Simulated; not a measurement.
# Li4NbO4: the cost of one run

Computed with an electronic-structure code (DFT PBE, scalar-relativistic, plane waves, PAW, unless a step's input says otherwise).

**1. Starting point**

Symmetry: I4/m, No. 87, tetragonal system. Conventional cell: a = 7.733 Å, b = 7.733 Å, c = 3.333 Å, α = 90.00°, β = 90.00°, γ = 90.00°. Li (site symmetry m) is surrounded by 4 O at 1.95 to 2.10 Å. Nb (site symmetry 4/m) has 4 O at 1.97 Å as nearest neighbours. O (site symmetry m) is surrounded by 4 Li at 1.95 to 2.10 Å and 1 Nb at 1.97 Å.

Structure file:

```
Li Nb O
1.0
     7.73288    0.00000    0.00000
     0.00000    7.73288    0.00000
     0.00000    0.00000   10.00042
Li Nb O
24 6 24
Direct
  0.15880 0.33637 0.00000
  0.15880 0.33637 0.33333
  0.65880 0.83637 0.16667
  0.15880 0.33637 0.66667
  0.65880 0.83637 0.50000
  0.65880 0.83637 0.83333
  0.33637 0.84120 0.00000
  0.83637 0.34120 0.16667
  0.33637 0.84120 0.33333
  0.83637 0.34120 0.50000
  0.33637 0.84120 0.66667
  0.83637 0.34120 0.83333
  0.66363 0.15880 0.00000
  0.16363 0.65880 0.16667
  0.66363 0.15880 0.33333
  0.16363 0.65880 0.50000
  0.66363 0.15880 0.66667
  0.16363 0.65880 0.83333
  0.34120 0.16363 0.16667
  0.84120 0.66363 0.00000
  0.34120 0.16363 0.50000
  0.84120 0.66363 0.33333
  0.34120 0.16363 0.83333
  0.84120 0.66363 0.66667
  0.00000 0.00000 0.00000
  0.00000 0.00000 0.33333
  0.50000 0.50000 0.16667
  0.00000 0.00000 0.66667
  0.50000 0.50000 0.50000
  0.50000 0.50000 0.83333
  0.07819 0.75729 0.00000
  0.57819 0.25729 0.16667
  0.07819 0.75729 0.33333
  0.57819 0.25729 0.50000
  0.07819 0.75729 0.66667
  0.57819 0.25729 0.83333
  0.25729 0.42181 0.16667
  0.75729 0.92181 0.00000
  0.25729 0.42181 0.50000
  0.75729 0.92181 0.33333
  0.25729 0.42181 0.83333
  0.75729 0.92181 0.66667
  0.24271 0.07819 0.00000
  0.24271 0.07819 0.33333
  0.74271 0.57819 0.16667
  0.24271 0.07819 0.66667
  0.74271 0.57819 0.50000
  0.74271 0.57819 0.83333
  0.92181 0.24271 0.00000
  0.42181 0.74271 0.16667
  0.92181 0.24271 0.33333
  0.42181 0.74271 0.50000
  0.92181 0.24271 0.66667
  0.42181 0.74271 0.83333
```

The runs take a perfect supercell of 54 atoms; the defect goes to fractional position (0.500, 0.000, 0.083).

**2. The perfect supercell**

input.yaml

```yaml
crystal:
  lattice:
    - [7.732884, 0.0, 0.0]
    - [0.0, 7.732884, 0.0]
    - [0.0, 0.0, 10.000422]
  atoms:
    - { symbol: Li, position: [0.158804, 0.336368, 0.0] }
    - { symbol: Li, position: [0.158804, 0.336368, 0.333333] }
    - { symbol: Li, position: [0.658804, 0.836368, 0.166667] }
    - { symbol: Li, position: [0.158804, 0.336368, 0.666667] }
    - { symbol: Li, position: [0.658804, 0.836368, 0.5] }
    - { symbol: Li, position: [0.658804, 0.836368, 0.833333] }
    - { symbol: Li, position: [0.336368, 0.841196, 0.0] }
    - { symbol: Li, position: [0.836368, 0.341196, 0.166667] }
    - { symbol: Li, position: [0.336368, 0.841196, 0.333333] }
    - { symbol: Li, position: [0.836368, 0.341196, 0.5] }
    - { symbol: Li, position: [0.336368, 0.841196, 0.666667] }
    - { symbol: Li, position: [0.836368, 0.341196, 0.833333] }
    - { symbol: Li, position: [0.663632, 0.158804, 0.0] }
    - { symbol: Li, position: [0.163632, 0.658804, 0.166667] }
    - { symbol: Li, position: [0.663632, 0.158804, 0.333333] }
    - { symbol: Li, position: [0.163632, 0.658804, 0.5] }
    - { symbol: Li, position: [0.663632, 0.158804, 0.666667] }
    - { symbol: Li, position: [0.163632, 0.658804, 0.833333] }
    - { symbol: Li, position: [0.341196, 0.163632, 0.166667] }
    - { symbol: Li, position: [0.841196, 0.663632, 0.0] }
    - { symbol: Li, position: [0.341196, 0.163632, 0.5] }
    - { symbol: Li, position: [0.841196, 0.663632, 0.333333] }
    - { symbol: Li, position: [0.341196, 0.163632, 0.833333] }
    - { symbol: Li, position: [0.841196, 0.663632, 0.666667] }
    - { symbol: Nb, position: [0.0, 0.0, 0.0] }
    - { symbol: Nb, position: [0.0, 0.0, 0.333333] }
    - { symbol: Nb, position: [0.5, 0.5, 0.166667] }
    - { symbol: Nb, position: [0.0, 0.0, 0.666667] }
    - { symbol: Nb, position: [0.5, 0.5, 0.5] }
    - { symbol: Nb, position: [0.5, 0.5, 0.833333] }
    - { symbol: O, position: [0.078189, 0.757289, 0.0] }
    - { symbol: O, position: [0.578189, 0.257289, 0.166667] }
    - { symbol: O, position: [0.078189, 0.757289, 0.333333] }
    - { symbol: O, position: [0.578189, 0.257289, 0.5] }
    - { symbol: O, position: [0.078189, 0.757289, 0.666667] }
    - { symbol: O, position: [0.578189, 0.257289, 0.833333] }
    - { symbol: O, position: [0.257289, 0.421811, 0.166667] }
    - { symbol: O, position: [0.757289, 0.921811, 0.0] }
    - { symbol: O, position: [0.257289, 0.421811, 0.5] }
    - { symbol: O, position: [0.757289, 0.921811, 0.333333] }
    - { symbol: O, position: [0.257289, 0.421811, 0.833333] }
    - { symbol: O, position: [0.757289, 0.921811, 0.666667] }
    - { symbol: O, position: [0.242711, 0.078189, 0.0] }
    - { symbol: O, position: [0.242711, 0.078189, 0.333333] }
    - { symbol: O, position: [0.742711, 0.578189, 0.166667] }
    - { symbol: O, position: [0.242711, 0.078189, 0.666667] }
    - { symbol: O, position: [0.742711, 0.578189, 0.5] }
    - { symbol: O, position: [0.742711, 0.578189, 0.833333] }
    - { symbol: O, position: [0.921811, 0.242711, 0.0] }
    - { symbol: O, position: [0.421811, 0.742711, 0.166667] }
    - { symbol: O, position: [0.921811, 0.242711, 0.333333] }
    - { symbol: O, position: [0.421811, 0.742711, 0.5] }
    - { symbol: O, position: [0.921811, 0.242711, 0.666667] }
    - { symbol: O, position: [0.421811, 0.742711, 0.833333] }
basis:
  ecutwfc: 420
  fft_grid_basis: typed
kpoints:
  mp_grid: { grid: [2, 2, 1] }
hamiltonian:
  xc: pbe
  pseudopotentials: { kind: paw }
scf:
  occupations: { method: gaussian, width: 0.05 }
output:
  forces: true
  stress: false
  eigenvalues: true
  bader: false
  write_density: true
  volumetric_format: npy
```

Started as:

```bash
> dft run input.yaml --threads 4 --pin off --max-ram 10240MiB --backend cpu --events-out ev --progress --plain --runs-dir out
```

Q: Estimate wall time and peak memory on 4 threads of Arm Neoverse N1, shared host.

About 18 s, with a peak of 1.9 GiB.
